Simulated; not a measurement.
# ZnAg: a line through a two-coordinate scan, part 2 of 2

How does the energy of ZnAg (Pm-3m, No. 221; 2 atoms in the cell) vary with equal normal strain along x and y, at amplitude of mode 4 (169 cm⁻¹) = −0.055 Å?

DFT LDA, scalar-relativistic, plane waves, PAW. Earlier steps stand in the parts before.

## Step 10: The run at (−0.055 Å, 2.67 %)

File input.yaml:

```yaml
crystal:
  lattice:
    - [3.1582337479, 0.0, 0.0]
    - [0.0, 3.1582337479, 0.0]
    - [0.0, 0.0, 3.0761018291]
  atoms:
    - { symbol: Zn, position: [0.4821202278, 0.5, 0.5] }
    - { symbol: Ag, position: [0.0108371096, 0.0, 0.0] }
basis:
  ecutwfc: 520.0
kpoints:
  mp_grid: { grid: [14, 14, 14] }
hamiltonian:
  xc: lda
scf:
  occupations: { method: gaussian, width: 0.15 }
output:
  forces: true
  stress: true
  eigenvalues: true
```

Launch:

```sh
$ dft run input.yaml --threads 1 --pin off --max-ram 2048MiB --backend cpu --events-out ev --progress --plain --runs-dir out
```

What it wrote:

```text
Warning: RAYON_NUM_THREADS=1 ignored (pool sized by the plan → 1); use --threads N
Engine: dft, aarch64-unknown-linux-gnu
Pseudopotentials: kind: paw
Pseudopotential: Zn, paw, valence charge 12, recommended cutoff 420 eV (normal), Zn.paw
Pseudopotential: Ag, paw, valence charge 19, recommended cutoff 420 eV (normal), Ag.paw
Functional definition: SPW92
  exchange = slater_x
  correlation = pw_c
Crystal: 2 atoms, lattice volume = 30.682 Å³
Basis set: ecut = 520 eV, 807 PW (Γ)
Bands: 20, of which v1, the nominal top of the filled ones, is band 16 counted from 1 (15 counted from 0)
Symmetry: 4 space group operations
Space group: Pmm2 (ITA 25), of the structure as read, at distance tolerance 3.1e-5 Å
k-points: 512 of 2744 (time reversal used)
Non-local potential: Zn, projectors of the file, l = 0: 2, l = 1: 2, l = 2: 3, l = 3: 1
Non-local potential: Ag, projectors of the file, l = 0: 3, l = 1: 2, l = 2: 2, l = 3: 1
PAW form: soft (Blöchl's): semilocal exchange-correlation on the pseudo side does not see the compensation charge
PAW frozen core: Zn, regenerated for the run's functional, and the local potential with it (the file was generated under x = pbe(κ = 0.804, μ = 0.2195149727645171), c = pbe(β = 0.06672455060314922))
PAW frozen core: Ag, regenerated for the run's functional, and the local potential with it (the file was generated under x = pbe(κ = 0.804, μ = 0.2195149727645171), c = pbe(β = 0.06672455060314922))
PAW one-centre angular grid: Zn, 590 points (default); XC on 64 Gauss nodes
PAW one-centre angular grid: Ag, 590 points (default); XC on 64 Gauss nodes
Initial density: superposition of atomic densities (neutral atoms: chi_scale 0, normalization atom), corrected by the library's trained network
Initial wavefunctions: pseudopotential atomic-orbital guess
Functional: x = slater, c = lda
SCF iter   1: F=—  HF=-10704.514899 eV  |F-HF|=—  |Δ(HF+E_count)|=         —  Δρ=1.11e-2  dr2=3.03e-2  ethr=1.77e-3  ⟨swp⟩=5.0  Hψ=43740  notcnv=0
preconditioner: auto → none  [metal: Δε(μ)=0.008 eV  Ē_g=12.873 eV  σ=0.150 eV  W_gap=0.03  n_scr=6 (ndim 8)  ℏωp=32.1 eV  f_vac=0.000  D(μ)=0.47/eV (n_scr^D=0)  sad-step TF]
SCF iter   2: F=—  HF=-10704.507491 eV  |F-HF|=—  |Δ(HF+E_count)|=   7.41e-3  Δρ=3.30e-3  dr2=2.02e-3  ethr=9.79e-5  ⟨swp⟩=2.8  Hψ=22591  notcnv=0
SCF iter   3: F=—  HF=-10704.507161 eV  |F-HF|=—  |Δ(HF+E_count)|=   3.30e-4  Δρ=2.35e-3  dr2=7.59e-4  ethr=6.51e-6  ⟨swp⟩=2.0  Hψ=15940  notcnv=0
SCF iter   4: F=—  HF=-10704.507004 eV  |F-HF|=—  |Δ(HF+E_count)|=   1.57e-4  Δρ=7.09e-4  dr2=8.28e-5  ethr=2.45e-6  ⟨swp⟩=2.0  Hψ=15888  notcnv=0
SCF iter   5: F=—  HF=-10704.506979 eV  |F-HF|=—  |Δ(HF+E_count)|=   2.50e-5  Δρ=3.55e-4  dr2=2.08e-5  ethr=2.67e-7  ⟨swp⟩=2.0  Hψ=12923  notcnv=0
SCF iter   6: F=—  HF=-10704.506975 eV  |F-HF|=—  |Δ(HF+E_count)|=   3.80e-6  Δρ=9.74e-5  dr2=1.44e-6  ethr=6.70e-8  ⟨swp⟩=2.5  Hψ=17207  notcnv=0
SCF iter   7: F=-10704.506975 eV  HF=-10704.506975 eV  |F-HF|=2.75e-8  |Δ(HF+E_count)|=   2.43e-7  Δρ=1.39e-5  dr2=2.92e-8  ethr=3.23e-10  ⟨swp⟩=4.6  Hψ=48109  notcnv=0
SCF 1 converged in 7 iterations: F = -10704.506975 eV  dr2 = 2.92e-8
SCF converged after 7 iterations
Free energy (F): -10704.506975 eV
Harris-Foulkes:  -10704.506975 eV  (|F-HF|=2.75e-8)
Internal energy: -10704.501601 eV  (E = F + TS)
E sigma→0 (E₀):  -10704.504288 eV
Entropy (-TS):   -0.005373 eV (-2.687 meV/atom)
Fermi energy:    15.153090 eV
--- Per-component energies (eV) ---
  E_band       = -191.232686
  E_kinetic    = 659.280749
  E_local      = -3721.601129  (includes V_loc(G=0)·N_el)
  E_nonlocal   = 700.326758
  E_hartree    = 1633.858709
  E_xc         = -320.226905
  E_vxc        = -289.450547  (∫ρ·V_xc dr)
  E_paw        = -5524.207198  (= ΣΔE_a)
  E_vpaw       = -807.504473  (= ΣTr[D̂ρ^β])
  E_aug_tail   = 0.000060  (compensation charges beyond the density's cutoff)
  E_ewald      = -4134.214593
  E_core_change = 2.281949  (= ΣΔE_core)
  E_smearing   = -0.005373  (= −TS)
  E_closure    = -0.000000  (closes the sum)
  Σ components = -10704.506975   (vs F -10704.506975, Δ=0.00e0)
--- Forces (eV/Å), atoms counted from 1 ---
  atom   1  Zn     0.29697190     0.00000000     0.00000000
  atom   2  Ag    -0.29701513     0.00000000     0.00000000
  max |Σ_I F_I| component: 4.32e-5 eV/Å
--- Stress (GPa, compression-positive) ---
       -6.035358       0.000000       0.000000
        0.000000      -5.696782       0.000000
        0.000000       0.000000      -5.234699
  P = ⅓ Tr σ = -5.6556 GPa (-56.556 kbar)
--- Band table (eV; the first three rows and the last of 512) ---
  k-point 0: bands = ["-77.4007", "-40.9247", "-40.9222", "-40.9143", "5.4252", "7.0639", "7.0757", "7.6669", "7.7011", "7.7104", "9.5485", "9.6275", "10.7562", "10.7934", "10.7993", "20.1696", "20.2110", "20.9714", "25.3352", "26.2109"]
  k-point 1: bands = ["-77.4006", "-40.9245", "-40.9221", "-40.9164", "5.5144", "7.0853", "7.0967", "7.6743", "7.6980", "7.7075", "9.5736", "9.6160", "10.7428", "10.7452", "10.7513", "20.2267", "20.3231", "20.3673", "25.4403", "26.2053"]
  k-point 2: bands = ["-77.4003", "-40.9241", "-40.9221", "-40.9216", "5.7781", "7.1364", "7.1665", "7.6897", "7.6949", "7.6994", "9.5795", "9.6493", "10.6053", "10.6056", "10.7306", "18.7129", "20.7686", "20.8027", "25.5577", "26.1881"]
  k-point 511: bands = ["-77.3955", "-40.9505", "-40.9484", "-40.9459", "7.4031", "7.4052", "7.4246", "8.0066", "8.0328", "8.7654", "8.7791", "8.8301", "11.1513", "11.2390", "16.7406", "19.0892", "19.1300", "19.2866", "19.9438", "20.0550"]
```

It took 36 s on 1 thread of Arm Neoverse V1, shared host; peak memory 0.66 GiB.

Energy on the map's scale: 46 meV.

## Step 11: The run at (−0.055 Å, 4.00 %)

input.yaml, as its differences from that of step 10:

```diff
@@ -2,4 +2,4 @@
   lattice:
-    - [3.1582337479, 0.0, 0.0]
-    - [0.0, 3.1582337479, 0.0]
+    - [3.1991459023, 0.0, 0.0]
+    - [0.0, 3.1991459023, 0.0]
     - [0.0, 0.0, 3.0761018291]
```

Launch:

```sh
$ dft run input.yaml --threads 1 --pin off --max-ram 2048MiB --backend cpu --events-out ev --progress --plain --runs-dir out
```

What it wrote:

```text
Warning: RAYON_NUM_THREADS=1 ignored (pool sized by the plan → 1); use --threads N
[... 7 set-up lines as earlier in the session ...]
Crystal: 2 atoms, lattice volume = 31.482 Å³
Basis set: ecut = 520 eV, 855 PW (Γ)
Bands: 20, of which v1, the nominal top of the filled ones, is band 16 counted from 1 (15 counted from 0)
[... 1 set-up line as earlier in the session ...]
Space group: Pmm2 (ITA 25), of the structure as read, at distance tolerance 3.2e-5 Å
k-points: 512 of 2744 (time reversal used)
[... 10 set-up lines as earlier in the session ...]
SCF iter   1: F=—  HF=-10704.479483 eV  |F-HF|=—  |Δ(HF+E_count)|=         —  Δρ=1.10e-2  dr2=3.04e-2  ethr=1.77e-3  ⟨swp⟩=5.0  Hψ=43926  notcnv=0
preconditioner: auto → none  [metal: Δε(μ)=0.004 eV  Ē_g=12.673 eV  σ=0.150 eV  W_gap=0.01  n_scr=6 (ndim 8)  ℏωp=31.7 eV  f_vac=0.000  D(μ)=0.49/eV (n_scr^D=0)  sad-step TF]
SCF iter   2: F=—  HF=-10704.472122 eV  |F-HF|=—  |Δ(HF+E_count)|=   7.36e-3  Δρ=3.24e-3  dr2=1.90e-3  ethr=9.80e-5  ⟨swp⟩=2.8  Hψ=22688  notcnv=0  defer=1
SCF iter   3: F=—  HF=-10704.471824 eV  |F-HF|=—  |Δ(HF+E_count)|=   2.98e-4  Δρ=2.29e-3  dr2=7.34e-4  ethr=6.13e-6  ⟨swp⟩=2.0  Hψ=16007  notcnv=0  defer=1
SCF iter   4: F=—  HF=-10704.471675 eV  |F-HF|=—  |Δ(HF+E_count)|=   1.48e-4  Δρ=7.10e-4  dr2=8.56e-5  ethr=2.37e-6  ⟨swp⟩=2.0  Hψ=15914  notcnv=0  defer=1
SCF iter   5: F=—  HF=-10704.471652 eV  |F-HF|=—  |Δ(HF+E_count)|=   2.34e-5  Δρ=3.55e-4  dr2=2.17e-5  ethr=2.76e-7  ⟨swp⟩=2.0  Hψ=12555  notcnv=0  defer=1
SCF iter   6: F=—  HF=-10704.471648 eV  |F-HF|=—  |Δ(HF+E_count)|=   4.15e-6  Δρ=9.59e-5  dr2=1.43e-6  ethr=6.99e-8  ⟨swp⟩=2.5  Hψ=17238  notcnv=0  defer=1
SCF iter   7: F=-10704.471647 eV  HF=-10704.471647 eV  |F-HF|=2.70e-8  |Δ(HF+E_count)|=   2.49e-7  Δρ=1.38e-5  dr2=2.91e-8  ethr=3.23e-10  ⟨swp⟩=4.7  Hψ=48830  notcnv=0
SCF 1 converged in 7 iterations: F = -10704.471647 eV  dr2 = 2.91e-8
SCF converged after 7 iterations
Free energy (F): -10704.471647 eV
Harris-Foulkes:  -10704.471647 eV  (|F-HF|=2.70e-8)
Internal energy: -10704.466053 eV  (E = F + TS)
E sigma→0 (E₀):  -10704.468850 eV
Entropy (-TS):   -0.005595 eV (-2.797 meV/atom)
Fermi energy:    14.630022 eV
--- Per-component energies (eV) ---
  E_band       = -204.738755
  E_kinetic    = 658.606136
  E_local      = -3778.935859  (includes V_loc(G=0)·N_el)
  E_nonlocal   = 700.557474
  E_hartree    = 1655.909967
  E_xc         = -319.746812
  E_vxc        = -288.832978  (∫ρ·V_xc dr)
  E_paw        = -5524.459594  (= ΣΔE_a)
  E_vpaw       = -807.951296  (= ΣTr[D̂ρ^β])
  E_aug_tail   = 0.000058  (compensation charges beyond the density's cutoff)
  E_ewald      = -4098.679372
  E_core_change = 2.281949  (= ΣΔE_core)
  E_smearing   = -0.005595  (= −TS)
  E_closure    = 0.000000  (closes the sum)
  Σ components = -10704.471647   (vs F -10704.471647, Δ=0.00e0)
--- Forces (eV/Å), atoms counted from 1 ---
  atom   1  Zn     0.25952253     0.00000000     0.00000000
  atom   2  Ag    -0.25957877     0.00000000     0.00000000
  max |Σ_I F_I| component: 5.62e-5 eV/Å
--- Stress (GPa, compression-positive) ---
       -8.363554       0.000000       0.000000
        0.000000      -8.069970       0.000000
        0.000000       0.000000      -7.521013
  P = ⅓ Tr σ = -7.9848 GPa (-79.848 kbar)
--- Band table (eV; the first three rows and the last of 512) ---
  k-point 0: bands = ["-77.8345", "-41.3603", "-41.3578", "-41.3461", "5.1169", "6.6571", "6.6686", "7.2009", "7.2532", "7.2615", "9.0987", "9.2158", "10.2803", "10.3359", "10.3408", "19.4807", "19.5211", "20.6579", "24.3706", "25.4403"]
  k-point 1: bands = ["-77.8344", "-41.3601", "-41.3577", "-41.3482", "5.2060", "6.6781", "6.6881", "7.2080", "7.2493", "7.2578", "9.1267", "9.2057", "10.2737", "10.2859", "10.2898", "19.6325", "19.6684", "19.8998", "24.4724", "25.4399"]
  k-point 2: bands = ["-77.8341", "-41.3597", "-41.3572", "-41.3539", "5.4689", "6.7260", "6.7549", "7.2279", "7.2389", "7.2476", "9.1745", "9.2094", "10.1496", "10.1504", "10.2567", "18.3578", "20.0731", "20.1066", "24.6007", "25.4384"]
  k-point 511: bands = ["-77.8299", "-41.3829", "-41.3799", "-41.3774", "6.9564", "6.9584", "6.9861", "7.5239", "7.5606", "8.3922", "8.4059", "8.4792", "10.6581", "10.7827", "16.1363", "18.5099", "18.5619", "18.7495", "19.2843", "19.4837"]
```

Wall time 38 s (1 thread of Arm Neoverse V1, shared host); peak memory 0.67 GiB.

On the map this point reads 81 meV.

## Step 12: The line in numbers

What follows sums up all 2 parts.

```
equal normal strain along x and y (%)  step  energy (meV)  slope (meV per %)  pressure (GPa)  largest force on an atom (eV/Å)
                                −4.00     3           112                −49            14.0                             0.52
                                −2.67     4            59                −31             8.8                             0.47
                                −1.33     5            28                −15             4.3                             0.42
                                 0.00     6            17                 −1             0.4                             0.38
                                 1.33     7            24                 11            −2.9                             0.34
                                 2.67    10            46                 22            −5.7                             0.30
                                 4.00    11            81                 31            −8.0                             0.26
```

Energies count from the relaxed high-symmetry cell. Slopes come from the forces (and the stress, where the cell changes), not from differences of energies.

| run | outcome |
| --- | --- |
| step 8, run with max_iter 2.5 (against step 7) | refused |

**Reading.** Along the line the energy is lowest at 0.00 %, 17 meV from the zero. A fit to energies and slopes at the lowest point and its two neighbours puts the minimum at 0.126 %, with a curvature of about 9.9 meV per %². The well is lopsided: two grid steps out, the energy rises by 42 meV towards smaller values and 29 meV towards larger ones. The highest point computed, at −4.00 %, lies 95 meV above the lowest. This is one cut through a surface in two coordinates; the map's lowest point lies off it.
